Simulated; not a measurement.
# SnP3: one candidate structure, part 2 of 3

Where does SnP3 go from the start given, LaBr3 type (P6_3/m, No. 176)?

DFT PBE, scalar-relativistic, plane waves, PAW. Earlier steps stand in the parts before.

**4. Rough relaxation on the coarse mesh (candidate A)**

Contents of input.yaml:

```yaml
crystal:
  lattice:
    - [7.2083061554, 0.0, 0.0]
    - [-3.6041530777, 6.2425762488, 0.0]
    - [0.0, 0.0, 3.3658832655]
  atoms:
    - { symbol: Sn, position: [0.3333333333, 0.6666666667, 0.25] }
    - { symbol: Sn, position: [0.6666666667, 0.3333333333, 0.75] }
    - { symbol: P, position: [0.292394584, 0.146197292, 0.25] }
    - { symbol: P, position: [0.146197292, 0.292394584, 0.75] }
    - { symbol: P, position: [0.853802708, 0.146197292, 0.25] }
    - { symbol: P, position: [0.707605416, 0.853802708, 0.75] }
    - { symbol: P, position: [0.853802708, 0.707605416, 0.25] }
    - { symbol: P, position: [0.146197292, 0.853802708, 0.75] }
basis:
  ecutwfc: 420
kpoints:
  mp_grid: { grid: [3, 3, 6] }
hamiltonian:
  xc: pbe
scf:
  occupations: { method: gaussian, width: 0.1 }
  lower_state_search: "off"
output:
  forces: true
  stress: true
  eigenvalues: true
relax:
  adjacent_minimum: "off"
  f_tol: 0.04
  max_steps: 70
  cell: { stress_tol: 0.4 }
```

Output:

```text
Warning: RAYON_NUM_THREADS=1 ignored (pool sized by the plan → 1); use --threads N
Engine: dft, x86_64-unknown-linux-gnu
Pseudopotentials: kind: paw
Pseudopotential: Sn, paw, valence charge 14, recommended cutoff 420 eV (normal), Sn.paw
Pseudopotential: P, paw, valence charge 5, recommended cutoff 420 eV (normal), P.paw
Functional definition: PBE
  parameter kappa = 0.804
  parameter beta = 0.06672455060314922
  exchange = pbe_x(kappa = kappa, mu = beta*pi^2/3)
  correlation = pbe_c(beta = beta)
Crystal: 8 atoms, lattice volume = 151.459 Å³
Basis set: ecut = 420 eV, 2975 PW (Γ), exchange–correlation on 100×100×48 points (8 copies of the dense FFT grid, shifted against one another)
Bands: 37, of which v1, the nominal top of the filled ones, is band 29 counted from 1 (28 counted from 0)
Symmetry: 24 space group operations
Space group: P63/mmc (ITA 194), of the structure as read, at distance tolerance 5.3e-5 Å
k-points: 12 of 54
Non-local potential: Sn, projectors of the file, l = 0: 2, l = 1: 2, l = 2: 2, l = 3: 2
Non-local potential: P, projectors of the file, l = 0: 2, l = 1: 2, l = 2: 2
PAW form: soft (Blöchl's): semilocal exchange-correlation on the pseudo side does not see the compensation charge
PAW one-centre angular grid: Sn, 590 points (default); XC on 64 Gauss nodes
PAW one-centre angular grid: P, 110 points (default); XC on 64 Gauss nodes
Initial density: superposition of atomic densities (neutral atoms: chi_scale 0, normalization atom), corrected by the library's trained network
Initial wavefunctions: pseudopotential atomic-orbital guess
Functional: x = pbe(κ = 0.804, μ = 0.2195149727645171), c = pbe(β = 0.06672455060314922)
SCF iter   1: F=—  HF=-16580.275059 eV  |F-HF|=—  |Δ(HF+E_count)|=         —  Δρ=3.44e-3  dr2=1.17e-2  ethr=1.77e-3  ⟨swp⟩=7.9  Hψ=2232  notcnv=0
preconditioner: auto → Resta (q_TF=auto, 2.325 Å⁻¹)  ε∞=3.9  [insulator: Δε(μ)=0.115 eV  Ē_g=13.492 eV  σ=0.100 eV  W_gap=0.55  n_scr=32 (ndim 8)  ℏωp=23.0 eV  f_vac=0.000  D(μ)=1.33/eV (n_scr^D=6)  ε∞_Penn≈3.9]
SCF iter   2: F=—  HF=-16580.274612 eV  |F-HF|=—  |Δ(HF+E_count)|=   4.47e-4  Δρ=1.88e-3  dr2=3.29e-3  ethr=2.01e-5  ⟨swp⟩=2.5  Hψ=816  notcnv=0  defer=1
SCF iter   3: F=—  HF=-16580.276320 eV  |F-HF|=—  |Δ(HF+E_count)|=   1.71e-3  Δρ=5.41e-4  dr2=9.12e-4  ethr=5.67e-6  ⟨swp⟩=2.0  Hψ=773  notcnv=0  defer=1
SCF iter   4: F=—  HF=-16580.276169 eV  |F-HF|=—  |Δ(HF+E_count)|=   1.52e-4  Δρ=1.78e-4  dr2=5.25e-5  ethr=1.57e-6  ⟨swp⟩=2.3  Hψ=629  notcnv=0  defer=1
SCF iter   5: F=—  HF=-16580.276169 eV  |F-HF|=—  |Δ(HF+E_count)|=   2.76e-7  Δρ=8.01e-5  dr2=1.03e-5  ethr=9.05e-8  ⟨swp⟩=2.0  Hψ=775  notcnv=0  defer=1
SCF iter   6: F=—  HF=-16580.276164 eV  |F-HF|=—  |Δ(HF+E_count)|=   5.02e-6  Δρ=2.42e-5  dr2=1.35e-6  ethr=1.77e-8  ⟨swp⟩=2.0  Hψ=740  notcnv=0  defer=1
SCF iter   7: F=-16580.276164 eV  HF=-16580.276164 eV  |F-HF|=3.12e-9  |Δ(HF+E_count)|=   2.20e-7  Δρ=3.21e-6  dr2=2.58e-8  ethr=1.72e-10  ⟨swp⟩=9.0  Hψ=2554  notcnv=0
SCF 1 converged in 7 iterations: F = -16580.276164 eV  dr2 = 2.58e-8
relax step   1: F+E_penalty+E_count = -16580.27616373 eV  Δ(F+E_penalty+E_count) = +0.000e0 eV  max|allowed force component| = 1.898e-1 eV/Å  Δτ_max = 0.0000 Å  P = -0.118 GPa  Ω = 151.459 Å³  (7 SCF iters, dr2 threshold 1.00e-7 eV, accepted)
Crystal: 8 atoms, lattice volume = 151.531 Å³
Basis set: ecut = 420 eV, 2987 PW (Γ), exchange–correlation on 100×100×48 points (8 copies of the dense FFT grid, shifted against one another)
Initial density: handed on by an earlier stage of this run
Initial wavefunctions: those handed on with the density
iter 1 solved again at ethr=1.75e-5 eV; its pass at ethr=3.10e-3 eV (dr2=1.01e-2 eV) is discarded
SCF iter   1: F=—  HF=-16580.115209 eV  |F-HF|=—  |Δ(HF+E_count)|=         —  Δρ=3.12e-3  dr2=1.08e-2  ethr=1.75e-5  ⟨swp⟩=2.2  Hψ=2913  notcnv=0
preconditioner: auto → Kerker (q_TF=auto, 2.325 Å⁻¹)  [metal: Δε(μ)=0.058 eV  Ē_g=13.534 eV  σ=0.100 eV  W_gap=0.32  n_scr=32 (ndim 8)  ℏωp=23.0 eV  f_vac=0.000  D(μ)=1.50/eV (n_scr^D=6)]
SCF iter   2: F=—  HF=-16580.113753 eV  |F-HF|=—  |Δ(HF+E_count)|=   1.46e-3  Δρ=1.84e-3  dr2=4.13e-3  ethr=1.75e-5  ⟨swp⟩=1.0  Hψ=444  notcnv=0
SCF iter   3: F=—  HF=-16580.112732 eV  |F-HF|=—  |Δ(HF+E_count)|=   1.02e-3  Δρ=1.89e-4  dr2=6.59e-5  ethr=7.12e-6  ⟨swp⟩=2.0  Hψ=645  notcnv=0
SCF iter   4: F=—  HF=-16580.112722 eV  |F-HF|=—  |Δ(HF+E_count)|=   1.05e-5  Δρ=5.69e-5  dr2=7.92e-6  ethr=1.14e-7  ⟨swp⟩=2.5  Hψ=754  notcnv=0
SCF iter   5: F=-16580.112722 eV  HF=-16580.112722 eV  |F-HF|=3.36e-7  |Δ(HF+E_count)|=   2.49e-8  Δρ=1.74e-5  dr2=6.72e-7  ethr=1.38e-9  ⟨swp⟩=6.0  Hψ=2260  notcnv=0
SCF 2 converged in 5 iterations: F = -16580.112722 eV  dr2 = 6.72e-7
relax step   2: F+E_penalty+E_count = -16580.11272216 eV  Δ(F+E_penalty+E_count) = +1.634e-1 eV  max|allowed force component| = 3.789e-1 eV/Å  Δτ_max = 0.0305 Å  P = +1.239 GPa  Ω = 151.531 Å³  energy of the carried Pulay correction = -1.493e-5 eV  (5 SCF iters, dr2 threshold 8.00e-7 eV, rejected (line search))
Crystal: 8 atoms, lattice volume = 152.321 Å³
iter 1 solved again at ethr=1.07e-5 eV; its pass at ethr=3.10e-3 eV (dr2=6.22e-3 eV) is discarded
SCF iter   1: F=—  HF=-16580.330360 eV  |F-HF|=—  |Δ(HF+E_count)|=         —  Δρ=2.27e-3  dr2=6.76e-3  ethr=1.07e-5  ⟨swp⟩=2.5  Hψ=2675  notcnv=0
preconditioner: auto → Kerker (q_TF=auto, 2.323 Å⁻¹)  [metal: Δε(μ)=0.092 eV  Ē_g=13.498 eV  σ=0.100 eV  W_gap=0.45  n_scr=32 (ndim 8)  ℏωp=22.9 eV  f_vac=0.000  D(μ)=1.29/eV (n_scr^D=6)]
SCF iter   2: F=—  HF=-16580.329423 eV  |F-HF|=—  |Δ(HF+E_count)|=   9.37e-4  Δρ=1.36e-3  dr2=2.67e-3  ethr=1.07e-5  ⟨swp⟩=1.0  Hψ=444  notcnv=0
SCF iter   3: F=—  HF=-16580.328789 eV  |F-HF|=—  |Δ(HF+E_count)|=   6.34e-4  Δρ=1.58e-4  dr2=3.18e-5  ethr=4.60e-6  ⟨swp⟩=2.1  Hψ=658  notcnv=0
SCF iter   4: F=—  HF=-16580.328777 eV  |F-HF|=—  |Δ(HF+E_count)|=   1.28e-5  Δρ=4.34e-5  dr2=6.15e-6  ethr=5.49e-8  ⟨swp⟩=2.0  Hψ=619  notcnv=0
SCF iter   5: F=—  HF=-16580.328781 eV  |F-HF|=—  |Δ(HF+E_count)|=   3.97e-6  Δρ=1.07e-5  dr2=2.98e-7  ethr=1.06e-8  ⟨swp⟩=2.4  Hψ=648  notcnv=0
SCF iter   6: F=—  HF=-16580.328779 eV  |F-HF|=—  |Δ(HF+E_count)|=   1.50e-6  Δρ=2.59e-6  dr2=1.79e-8  ethr=5.14e-10  ⟨swp⟩=2.2  Hψ=695  notcnv=0
SCF iter   7: F=-16580.328779 eV  HF=-16580.328779 eV  |F-HF|=1.38e-10  |Δ(HF+E_count)|=   9.58e-9  Δρ=9.91e-7  dr2=2.89e-9  ethr=8.83e-12  ⟨swp⟩=7.2  Hψ=1975  notcnv=0
SCF 3 converged in 7 iterations: F = -16580.328779 eV  dr2 = 2.89e-9
relax step   3: F+E_penalty+E_count = -16580.32877902 eV  Δ(F+E_penalty+E_count) = -5.262e-2 eV  max|allowed force component| = 2.404e-2 eV/Å  Δτ_max = 0.0069 Å  P = -0.100 GPa  Ω = 152.321 Å³  energy of the carried Pulay correction = -1.796e-4 eV  (7 SCF iters, accepted)
Initial wavefunctions: pseudopotential atomic-orbital guess (no wavefunctions were taken with the density)
iter 1 solved again at ethr=4.15e-7 eV; its pass at ethr=3.10e-3 eV (dr2=2.40e-4 eV) is discarded
SCF iter   1: F=—  HF=-16580.329091 eV  |F-HF|=—  |Δ(HF+E_count)|=         —  Δρ=2.20e-5  dr2=9.73e-8  ethr=4.15e-7  ⟨swp⟩=3.2  Hψ=3319  notcnv=0
eigensolver tolerance schedule: the retry pair's looser diagonalisation over-reported the residual by 2470.77 of it (diagonalisation noise at 0.49 of the residual, at the tolerance the schedule requests for it); recorded, not acted on — ethr = c·dr2/N_el stays at c = 1.0e-1
preconditioner: auto → Kerker (q_TF=auto, 2.323 Å⁻¹)  [metal: Δε(μ)=0.103 eV  Ē_g=13.503 eV  σ=0.100 eV  W_gap=0.50  n_scr=32 (ndim 8)  ℏωp=22.9 eV  f_vac=0.000  D(μ)=1.23/eV (n_scr^D=6)]
SCF iter   2: F=—  HF=-16580.329081 eV  |F-HF|=—  |Δ(HF+E_count)|=   9.07e-6  Δρ=1.16e-5  dr2=2.75e-8  ethr=1.68e-10  ⟨swp⟩=3.2  Hψ=996  notcnv=0
SCF iter   3: F=-16580.329082 eV  HF=-16580.329082 eV  |F-HF|=1.79e-8  |Δ(HF+E_count)|=   1.68e-7  Δρ=3.73e-6  dr2=3.03e-9  ethr=8.83e-12  ⟨swp⟩=6.4  Hψ=2361  notcnv=0
SCF 4 converged in 3 iterations: F = -16580.329082 eV  dr2 = 3.03e-9
relax step   4: F+E_penalty+E_count = -16580.32908167 eV  Δ(F+E_penalty+E_count) = -3.027e-4 eV  max|allowed force component| = 2.402e-2 eV/Å  Δτ_max = 0.0000 Å  P = -0.097 GPa  Ω = 152.321 Å³  stress off target by 2.29e-1 GPa  SCF on the basis re-selected at this cell (its energy is not comparable with the rows above)  (3 SCF iters)
basis re-selected at this cell: Δ(F+E_penalty+E_count) = -3.027e-4 eV, ΔP = +0.003 GPa vs the last step (what re-selecting the basis moved, of the pressure what is left beyond the Pulay correction that the steps carried, after the strain that the cell walked since its last selection, with what the two solves' SCF thresholds leave and, on support functions, any second-order correction that the steps lacked; it is no measure of the basis error at this ecutwfc). This SCF's stress stands 2.29e-1 GPa from its target on what of the cell is left free (relax.cell.stress_tol is 4.00e-1 GPa) and its largest allowed force component is 2.40e-2 eV/Å (relax.f_tol is 4.00e-2 eV/Å): within both
SCF converged after 3 iterations
Free energy (F): -16580.329082 eV
Harris-Foulkes:  -16580.329082 eV  (|F-HF|=1.79e-8)
Internal energy: -16580.322928 eV  (E = F + TS)
E sigma→0 (E₀):  -16580.326005 eV
Entropy (-TS):   -0.006153 eV (-0.769 meV/atom)
Fermi energy:    9.934277 eV
--- Per-component energies (eV) ---
  E_band       = -86.008077
  E_kinetic    = 790.366395
  E_local      = -2255.153867  (includes V_loc(G=0)·N_el)
  E_nonlocal   = 136.446973
  E_hartree    = 1275.339215
  E_xc         = -1133.518565
  E_vxc        = -556.294474  (∫ρ·V_xc dr)
  E_paw        = -11686.138964  (= ΣΔE_a)
  E_vpaw       = -752.051751  (= ΣTr[D̂ρ^β])
  E_aug_tail   = 0.000019  (compensation charges beyond the density's cutoff)
  E_ewald      = -3707.664135
  E_smearing   = -0.006153  (= −TS)
  E_closure    = 0.000000  (closes the sum)
  Σ components = -16580.329082   (vs F -16580.329082, Δ=0.00e0)
--- Forces (eV/Å), atoms counted from 1 ---
  atom   1  Sn     0.00000000    -0.00000000    -0.00000000
  atom   2  Sn     0.00000000     0.00000000     0.00000000
  atom   3  P     -0.02079976    -0.01200875     0.00000000
  atom   4  P     -0.00000000    -0.02401749     0.00000000
  atom   5  P      0.02079976    -0.01200875     0.00000000
  atom   6  P      0.02079976     0.01200875    -0.00000000
  atom   7  P      0.00000000     0.02401749    -0.00000000
  atom   8  P     -0.02079976     0.01200875     0.00000000
  max |Σ_I F_I| component: 2.26e-17 eV/Å
--- Stress (GPa, compression-positive) ---
       -0.229201       0.000000       0.000000
        0.000000      -0.229201       0.000000
        0.000000       0.000000       0.168300
  P = ⅓ Tr σ = -0.0967 GPa (-0.967 kbar)
--- Band table (eV; the first three rows and the last of 12) ---
  k-point 0: bands = ["-11.8486", "-11.8485", "-11.7305", "-11.7305", "-11.7292", "-11.7292", "-11.7186", "-11.7186", "-11.7165", "-11.7165", "-5.0859", "-2.9307", "-2.9307", "-0.0300", "-0.0300", "0.1359", "0.6408", "5.6812", "6.5358", "6.5358", "6.6005", "6.6866", "8.0859", "8.2051", "8.2051", "8.4600", "8.4600", "8.6593", "8.6593", "11.5246", "11.5994", "11.5994", "12.3593", "12.3593", "12.7354", "13.1136", "13.1136"]
  k-point 1: bands = ["-11.8051", "-11.8050", "-11.7386", "-11.7386", "-11.7345", "-11.7345", "-11.7268", "-11.7268", "-11.7255", "-11.7255", "-4.7313", "-2.5932", "-2.5932", "0.2617", "0.2617", "0.4517", "1.0184", "3.6472", "5.8465", "5.8465", "6.0156", "6.8459", "6.8459", "8.0242", "8.5718", "8.6401", "8.6401", "9.0796", "9.0796", "9.9566", "9.9566", "10.3849", "10.6852", "12.7489", "12.7489", "13.6275", "13.6785"]
  k-point 2: bands = ["-11.7718", "-11.7718", "-11.7700", "-11.7700", "-11.7220", "-11.7220", "-11.7217", "-11.7217", "-11.7177", "-11.7177", "-3.6748", "-1.6044", "-1.6044", "0.2285", "0.8194", "0.8194", "2.0795", "2.1576", "3.5431", "3.5431", "5.9900", "5.9900", "6.2407", "6.7174", "7.0143", "8.1069", "8.1069", "9.5228", "9.5228", "10.2548", "10.3854", "10.9127", "11.0679", "11.0679", "12.6883", "12.6883", "12.8262"]
  k-point 11: bands = ["-11.7880", "-11.7880", "-11.7880", "-11.7880", "-11.7198", "-11.7198", "-11.7197", "-11.7197", "-11.6737", "-11.6737", "-1.6931", "-1.6931", "-0.5418", "-0.5418", "-0.2534", "-0.2534", "2.7816", "2.7816", "3.8643", "3.8643", "6.1557", "6.1557", "6.3077", "6.3077", "6.5701", "6.5701", "7.5796", "7.5796", "8.8104", "8.8104", "9.2540", "9.2540", "10.3900", "10.3900", "13.6024", "13.6024", "14.1753"]
--- Relaxed structure (3 steps of the walk, 2 accepted, 1 SCFs on fresh bases) ---
  F+E_penalty+E_count = -16580.32908167 eV   max|allowed force component| = 2.402e-2 eV/Å   (the final SCF, on the basis selected at the relaxed cell)
  cell:  # Å, volume = 152.3214 Å³
    - [7.288843167494058, 0.0, 0.0]
    - [-3.644421583747029, 6.312323347250488, 0.0]
    - [0.0, 0.0, 3.3106490195447713]
  atoms:
    - { symbol: Sn, position: [0.3333333333333333, 0.6666666666666667, 0.25] }
    - { symbol: Sn, position: [0.6666666666666667, 0.3333333333333333, 0.75] }
    - { symbol: P, position: [0.29350545369159625, 0.14675272684579813, 0.25] }
    - { symbol: P, position: [0.14675272684579813, 0.29350545369159625, 0.75] }
    - { symbol: P, position: [0.8532472731542018, 0.14675272684579813, 0.25] }
    - { symbol: P, position: [0.7064945463084036, 0.8532472731542019, 0.75] }
    - { symbol: P, position: [0.8532472731542018, 0.7064945463084036, 0.25] }
    - { symbol: P, position: [0.1467527268457982, 0.8532472731542019, 0.75] }
```

Run time: 15 s. Hardware: 1 thread of an x86-64 CPU, shared host; peak memory 0.48 GiB.

Step by step:

| step | energy from step 1 (eV/cell) | largest force component (eV/Å) | pressure (GPa) | volume (Å³) |
| --- | --- | --- | --- | --- |
| 1 | 0.0000 | 0.1898 | -0.12 | 151.46 |
| 2 | 0.1634 | 0.3789 | 1.24 | 151.53 |
| 3 | -0.0526 | 0.0240 | -0.10 | 152.32 |
| 4 | -0.0529 | 0.0240 | -0.10 | 152.32 |

Step 1 is the start. Step 4 repeats the geometry before it on a plane-wave basis chosen anew for that cell, so its energy need not be comparable with the rows above. The walk judges its steps with a correction for the finite basis (Pulay term) that this column leaves out, so accepted steps can climb here and lower ones be refused.

|  | before | after | change |
| --- | --- | --- | --- |
| a (Å) | 7.208 | 7.289 | +1.1 % |
| b (Å) | 7.208 | 7.289 | +1.1 % |
| c (Å) | 3.366 | 3.311 | -1.6 % |
| volume (Å³/atom) | 18.93 | 19.04 | +0.6 % |
| shortest distance (Å) | 2.483 | 2.484 | +0.1 % |
| space group (0.01 Å) | P6_3/mmc | P6_3/mmc | same |

The run keeps the 24 symmetry operations of the start, so it could not have lowered the symmetry.

[end of part 2 of 3]
